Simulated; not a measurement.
# F on a Pd(111) slab cut from the Fm-3m phase: an adsorbate moved over the surface, part 2 of 2

Aim: map the energy of F on a Pd(111) slab cut from the Fm-3m phase (3 atoms of substrate and one adsorbate in a 1 × 1 cell) over two coordinates, and find its wells, ridges and stiffness.

DFT LDA, scalar-relativistic, plane waves, PAW.

### Step 10. The run at (1/6, 2/6) of the map's two axes

File input.yaml:

```yaml
crystal:
  lattice:
    - [2.7147214803, 0.0, 0.0]
    - [-1.3573607402, 2.3510177662, 0.0]
    - [0.0, 0.0, 19.9331216155]
  atoms:
    - { symbol: Pd, position: [0.6666666667, 0.3333333333, 0.2006710277] }
    - { symbol: Pd, position: [0.3333333333, 0.6666666667, 0.3118709115] }
    - { symbol: Pd, position: [0.0, 0.0, 0.4230707953] }
    - { symbol: F, position: [0.1666666667, 0.3333333333, 0.5095288431] }
basis:
  ecutwfc: 420
kpoints:
  mp_grid: { grid: [12, 12, 1] }
hamiltonian:
  xc: lda
scf:
  occupations: { method: gaussian, width: 0.1 }
output:
  forces: true
  eigenvalues: true
relax:
  adjacent_minimum: "off"
  f_tol: 0.025
  max_steps: 16
  constraints: [{ sites: [0, 1, 2] }, { sites: [3], fix: xy }]
efield:
  axis: 3
  dipole_correction: true
  ramp_width: 0.04
```

Started as:

```console
$ dft run input.yaml --threads 1 --pin off --max-ram 3072MiB --backend cpu --events-out ev --progress --plain --runs-dir out
```

The program printed, shortened:

```text
Warning: RAYON_NUM_THREADS=1 ignored (pool sized by the plan → 1); use --threads N
[...]
Pseudopotentials: kind: paw
Pseudopotential: Pd, paw, valence charge 18, recommended cutoff 420 eV (normal), Pd.paw
Pseudopotential: F, paw, valence charge 7, recommended cutoff 420 eV (normal), F.paw
Functional definition: SPW92
[...]
Crystal: 4 atoms, lattice volume = 127.220 Å³
Basis set: ecut = 420 eV, 2509 PW (Γ)
Bands: 37, of which v1, the nominal top of the filled ones, is band 31 counted from 1 (30 counted from 0)
Symmetry: 2 space group operations
Space group: Cm (ITA 8), of the structure as read, at distance tolerance 5.0e-5 Å
k-points: 43 of 144 (time reversal used)
[...]
SCF iter   1: F=—  HF=-21324.667986 eV  |F-HF|=—  |Δ(HF+E_count)|=         —  Δρ=1.64e-2  dr2=7.17e-1  ethr=1.77e-3  p=-0.146 e·Å  D=-2.07e-1 V/Å  ΔV_dip=4.13 eV  dr2_dipole=7.39e-2  V_vac-E_F(+/−)=9.49/5.36 eV  ⟨swp⟩=10.5  Hψ=8780  notcnv=0
[...]
Dipole field:    D = -0.198034 V/Å  (p = -0.139231 e·Å, saw-weighted, corrected)
Work function:   Φ+ = 9.6039 eV   Φ− = 5.6564 eV
Levels:          The Fermi level and band energies are counted from a zero that moves with the ramp; work functions are not
[...]
--- Forces (eV/Å), atoms counted from 1 ---
  atom   1  Pd    -0.00000000     0.05840689    -0.00876288
  atom   2  Pd     0.00000000    -0.05847219     0.18326428
  atom   3  Pd    -0.00000000     0.09975450    -0.17682341
  atom   4  F      0.00000000    -0.09968463     0.00146367
[...]
--- Band table (eV; the first three rows and the last of 43) ---
[...]
--- Relaxed structure (3 steps of the walk, 3 accepted, 0 SCFs on fresh bases) ---
  F+E_penalty+E_count = -21324.60805977 eV   max|allowed force component| = 1.464e-3 eV/Å
  atoms:
    - { symbol: Pd, position: [0.6666666666499999, 0.3333333332999999, 0.20067102769999998] }
    - { symbol: Pd, position: [0.3333333333499999, 0.6666666666999999, 0.31187091149999996] }
    - { symbol: Pd, position: [0.0, 0.0, 0.4230707952999999] }
    - { symbol: F, position: [0.16666666664999996, 0.3333333332999999, 0.50897504162937] }
```

Wall time 1.7 min (1 thread of Arm Neoverse N1, shared host); peak memory 0.41 GiB.

Step by step:

| step | E - E(step 1) (eV/cell) | largest force component (eV/Å) |
| --- | --- | --- |
| 1 | 0.0000 | 0.2044 |
| 2 | -0.0010 | 0.0628 |
| 3 | -0.0011 | 0.0015 |

Step 1 is the start.

From the log: work function 9.60 eV (top face), 5.66 eV (bottom face); dipole along +c -0.139 e·Å per cell.

### Step 11. Grid point (2/6, 1/6) of the map's two axes

Changes to input.yaml since step 10:

```diff
@@ -9,3 +9,3 @@
     - { symbol: Pd, position: [0.0, 0.0, 0.4230707953] }
-    - { symbol: F, position: [0.1666666667, 0.3333333333, 0.5095288431] }
+    - { symbol: F, position: [0.3333333333, 0.1666666667, 0.5095288431] }
 basis:
```

Started as:

```console
$ dft run input.yaml --threads 1 --pin off --max-ram 3072MiB --backend cpu --events-out ev --progress --plain --runs-dir out
```

The program printed, shortened:

```text
[...]
relax step   3: F+E_penalty+E_count = -21324.61550677 eV  Δ(F+E_penalty+E_count) = -1.187e-4 eV  max|allowed force component| = 1.379e-3 eV/Å  Δτ_max = 0.0036 Å  (7 SCF iters, accepted)
SCF converged after 7 iterations
Free energy (F): -21324.615507 eV
[...]
E sigma→0 (E₀):  -21324.599628 eV
Entropy (-TS):   -0.031757 eV (-7.939 meV/atom)
Fermi energy:    2.344055 eV
Dipole field:    D = -0.198444 V/Å  (p = -0.139519 e·Å, saw-weighted, corrected)
Work function:   Φ+ = 9.6263 eV   Φ− = 5.6707 eV
Levels:          The Fermi level and band energies are counted from a zero that moves with the ramp; work functions are not
[...]
--- Forces (eV/Å), atoms counted from 1 ---
  atom   1  Pd     0.01049538     0.00605951    -0.01868125
  atom   2  Pd     0.08728996     0.05039688     0.21071595
  atom   3  Pd    -0.08049231    -0.04647226    -0.19442867
  atom   4  F     -0.01727069    -0.00997123     0.00137854
[...]
--- Band table (eV; the first three rows and the last of 43) ---
[...]
--- Relaxed structure (3 steps of the walk, 3 accepted, 0 SCFs on fresh bases) ---
  F+E_penalty+E_count = -21324.61550677 eV   max|allowed force component| = 1.379e-3 eV/Å
  atoms:
    - { symbol: Pd, position: [0.6666666667000001, 0.33333333335000004, 0.2006710277] }
    - { symbol: Pd, position: [0.33333333330000003, 0.6666666666500001, 0.3118709115] }
    - { symbol: Pd, position: [0.0, 0.0, 0.42307079529999997] }
    - { symbol: F, position: [0.3333333333, 0.16666666665, 0.5089314850736714] }
```

Wall time 1.9 min (1 thread of Arm Neoverse N1, shared host); peak memory 0.42 GiB.

Over 3 steps the energy fell by 0.001 eV, and no atom moved more than 0.01 Å.

This gives work function 9.63 eV (top face), 5.67 eV (bottom face); dipole along +c -0.140 e·Å per cell.

### Step 12. Point (1/6, 4/6) of the map's two axes

Changes to input.yaml since step 11:

```diff
@@ -9,3 +9,3 @@
     - { symbol: Pd, position: [0.0, 0.0, 0.4230707953] }
-    - { symbol: F, position: [0.3333333333, 0.1666666667, 0.5095288431] }
+    - { symbol: F, position: [0.1666666667, 0.6666666667, 0.4974885815] }
 basis:
```

Started as:

```console
$ dft run input.yaml --threads 1 --pin off --max-ram 3072MiB --backend cpu --events-out ev --progress --plain --runs-dir out
```

The program printed, shortened:

```text
Warning: RAYON_NUM_THREADS=1 ignored (pool sized by the plan → 1); use --threads N
[...]
[... 4 set-up lines as earlier in the session ...]
[...]
Crystal: 4 atoms, lattice volume = 127.220 Å³
Basis set: ecut = 420 eV, 2509 PW (Γ)
Bands: 37, of which v1, the nominal top of the filled ones, is band 31 counted from 1 (30 counted from 0)
[... 2 set-up lines as earlier in the session ...]
k-points: 74 of 144 (time reversal used)
[...]
SCF iter   1: F=—  HF=-21324.640366 eV  |F-HF|=—  |Δ(HF+E_count)|=         —  Δρ=1.39e-2  dr2=6.41e-1  ethr=1.77e-3  p=-0.097 e·Å  D=-1.38e-1 V/Å  ΔV_dip=2.75 eV  dr2_dipole=1.02e-1  V_vac-E_F(+/−)=8.06/5.31 eV  ⟨swp⟩=10.2  Hψ=14895  notcnv=0
[...]
Dipole field:    D = -0.160624 V/Å  (p = -0.112929 e·Å, saw-weighted, corrected)
Work function:   Φ+ = 8.8644 eV   Φ− = 5.6627 eV
Levels:          The Fermi level and band energies are counted from a zero that moves with the ramp; work functions are not
[...]
--- Forces (eV/Å), atoms counted from 1 ---
  atom   1  Pd     0.01338269    -0.01108879     0.01914554
  atom   2  Pd    -0.20828661    -0.05281420     0.17693757
  atom   3  Pd     0.32817599     0.33054504    -0.21607330
  atom   4  F     -0.13334095    -0.26674091     0.01926157
[...]
--- Band table (eV; the first three rows and the last of 74) ---
[...]
--- Relaxed structure (4 steps of the walk, 4 accepted, 0 SCFs on fresh bases) ---
  F+E_penalty+E_count = -21324.63162822 eV   max|allowed force component| = 1.926e-2 eV/Å
  atoms:
    - { symbol: Pd, position: [0.6666666667000001, 0.3333333333, 0.20067102770000003] }
    - { symbol: Pd, position: [0.3333333333, 0.6666666667, 0.31187091150000007] }
    - { symbol: Pd, position: [0.0, 0.0, 0.4230707953] }
    - { symbol: F, position: [0.16666666669999997, 0.6666666667, 0.5009843340436587] }
```

Run time: 4.3 min. Hardware: 1 thread of Arm Neoverse N1, shared host; peak memory 0.5 GiB.

The steps of the relaxation:

| step | energy from step 1 (eV/cell) | largest force component (eV/Å) |
| --- | --- | --- |
| 1 | 0.0000 | 1.0266 |
| 2 | -0.0298 | 0.3872 |
| 3 | -0.0352 | 0.0193 |
| 4 | -0.0352 | 0.0193 |

Step 1 is the start.

This gives work function 8.86 eV (top face), 5.66 eV (bottom face); dipole along +c -0.113 e·Å per cell.

### Step 13. The same system, input altered

File input.yaml:

```yaml
crystal:
  lattice:
    - [2.7147214803, 0.0, 0.0]
    - [-1.3573607402, 2.3510177662, 0.0]
    - [0.0, 0.0, 19.9331216155]
  atoms:
    - { symbol: Pd, position: [0.6666666667, 0.3333333333, 0.2006710277] }
    - { symbol: Pd, position: [0.3333333333, 0.6666666667, 0.3118709115] }
    - { symbol: Pd, position: [0.0, 0.0, 0.4230707953] }
    - { symbol: F, position: [0.1666666667, 0.6666666667, 0.500984334] }
basis:
  ecutwfc: "80 eV"
kpoints:
  mp_grid: { grid: [12, 12, 1] }
hamiltonian:
  xc: lda
scf:
  occupations: { method: gaussian, width: 0.1 }
  max_iter: 100
output:
  forces: true
  eigenvalues: true
efield:
  axis: 3
  dipole_correction: true
  ramp_width: 0.04
```

Started as:

```console
$ dft run input.yaml --threads 1 --pin off --max-ram 3072MiB --backend cpu --events-out ev --progress --plain --runs-dir out
```

The program printed, shortened:

```text
Warning: basis.ecutwfc = 80 eV is below the records' recommended 420 eV, and the density's cutoff is lower with it unless basis.ecutrho_ratio is high enough to keep the records' density cutoff: compare with a run at a higher cutoff
Warning: RAYON_NUM_THREADS=1 ignored (pool sized by the plan → 1); use --threads N
[...]
[... 4 set-up lines as earlier in the session ...]
[...]
Crystal: 4 atoms, lattice volume = 127.220 Å³
Basis set: ecut = 80 eV, 167 PW (Γ)
Bands: 37, of which v1, the nominal top of the filled ones, is band 31 counted from 1 (30 counted from 0)
[... 2 set-up lines as earlier in the session ...]
k-points: 74 of 144 (time reversal used)
[...]
SCF iter   1: F=—  HF=-20631.035318 eV  |F-HF|=—  |Δ(HF+E_count)|=         —  Δρ=9.58e-1  dr2=2.34e3  ethr=1.77e-3  p=-0.113 e·Å  D=-1.61e-1 V/Å  ΔV_dip=3.21 eV  dr2_dipole=1.40e2  V_vac-E_F(+/−)=-4.09/-7.30 eV  ⟨swp⟩=8.7  Hψ=14216  notcnv=0
[...]
WARN: efield: at this solve's end the planar-averaged density reaches 3.48e-3 e/Å³ inside the ramp window [0.7807, 0.9210] (bound 1e-5 e/Å³); the window's nearer edge stands 5.57 Å from this solve's nearest atom along the axis. Its work functions, free energy, forces, stress, dipole, [...]
SCF converged after 14 iterations
Free energy (F): -19899.782301 eV
[...]
E sigma→0 (E₀):  -19899.772479 eV
Entropy (-TS):   -0.019643 eV (-4.911 meV/atom)
Fermi energy:    1.633118 eV
Dipole field:    D = 0.015222 V/Å  (p = 0.010702 e·Å, saw-weighted, corrected)
Work function:   Φ+ = 18.9492 eV (in doubt: plateau slope 1.0e0 eV/Å)   Φ− = 19.5052 eV (in doubt: plateau slope 8.9e-1 eV/Å)
Levels:          The Fermi level and band energies are counted from a zero that moves with the ramp; work functions are not
Vacuum region:   at the solve's end the planar-averaged density reaches 3.48e-3 e/Å³ inside the ramp window [0.7807, 0.9210] (bound 1e-5 e/Å³)
[...]
--- Forces (eV/Å), atoms counted from 1 ---
  atom   1  Pd     0.24834311    -0.13855127    23.35938736
  atom   2  Pd    -0.63810672     0.75355900     1.59635803
  atom   3  Pd     1.11975016    -0.73109084    -4.01807980
  atom   4  F     -0.72912859     0.11663084   -20.90190901
[...]
--- Band table (eV; the first three rows and the last of 74) ---
[...]
```

It took 17 s on 1 thread of Arm Neoverse N1, shared host; peak memory 0.26 GiB.

### Step 14. Checking the result

The program finished normally, with warnings (cutoff below recommended, net force over tolerance, vacuum below fermi). It gives a largest force of 23.4 eV/Å, far from the sound run.

Look at the input: basis.ecutwfc is 80 eV. The basis cutoff is far too low: the plane waves can't represent the orbitals near the cores. The potentials' recommended cutoff is 420 eV.

The way back: set basis.ecutwfc to 420.

```
    run     ending    energy change  gap (eV)  force (eV/Å)  cycles     time
step 12  converged                0      0.00          0.51       -  4.3 min
altered  converged  +356.21 eV/atom      0.00         23.36      14     17 s
```

Changing the cutoff moves the energy by +356.21 eV/atom, and the largest force goes from 0.51 to 23.36 eV/Å. The lower cutoff gives the higher energy: the smaller basis describes the state less well. The log warns that the cutoff is under what these potentials recommend, so the shift is basis error.

### Step 15. All points together

10 points were computed, 26 more follow by symmetry. Energies in meV, from the lowest computed point:

```tsv
position of F4 along the second surface vector, from above Pd3 ↓, position of F4 along the first surface vector, from above Pd3 →	0/6	1/6	2/6	3/6	4/6	5/6
5/6	113	159	136	136	159	113
4/6	137	136	238	136	137	152
3/6	0	136	136	0	64	64
2/6	137	159	137	64	78	64
1/6	113	113	152	64	64	152
0/6	66	113	137	0	137	113
```

On the same grid, dipole moment (e·Å):

```csv
"position of F4 along the second surface vector, from above Pd3 ↓, position of F4 along the first surface vector, from above Pd3 →",0/6,1/6,2/6,3/6,4/6,5/6
5/6,−0.144,−0.139,−0.113,−0.113,−0.139,−0.144
4/6,−0.132,−0.113,−0.114,−0.113,−0.132,−0.140
3/6,−0.096,−0.113,−0.113,−0.096,−0.109,−0.109
2/6,−0.132,−0.139,−0.132,−0.109,−0.103,−0.109
1/6,−0.144,−0.144,−0.140,−0.109,−0.109,−0.140
0/6,−0.142,−0.144,−0.132,−0.096,−0.132,−0.144
```

Energy (meV) at eleven even steps along the easiest path on the interpolated surface, from (0/6, 3/6) of the map's two axes: −8, −3, 7, 23, 46, 66, 69, 50, 22, 1, −8.

### Step 16. Results

The summary covers parts 1 to 2.

```
                                         quantity                                                                                                                 value
                                     lowest point                                                  a bridge site between two Pd atoms, (0/6, 3/6) of the map's two axes
                           highest computed point                                                            (2/6, 4/6) of the map's two axes, 238 meV above the lowest
                              dipole moment (e·Å)  −0.144 at (0/6, 1/6) of the map's two axes to −0.096 at (0/6, 3/6) of the map's two axes; −0.096 at the lowest point
                              time for all points                                                                                       26 min on 1 thread, shared host
      step 8, run with xc_grid 3 (against step 7)                                                                                                          0.0 meV/atom
step 13, run with ecutwfc 80 eV (against step 12)                                                                          converged, 14 SCF cycles; not a sound result
```

The lowest computed point is at a bridge site between two Pd atoms, (0/6, 3/6) of the map's two axes; the map holds 3 wells of about this depth. A higher local minimum lies near the top site over a surface Pd atom, (0/6, 0/6) of the map's two axes (66 meV above the lowest at that grid point). The highest computed point, a threefold hollow over a second-layer Pd atom, (2/6, 4/6) of the map's two axes, lies 238 meV above the lowest. On the interpolated surface the easiest way out of the lowest well to a well of the same energy at a bridge site between two Pd atoms, (3/6, 3/6) of the map's two axes passes a barrier of about 79 meV. The runs have no spin polarisation, so an open-shell adsorbate far from the surface lies too high. Spin polarisation is off in the runs that give these values; a magnetic solution could lie lower.
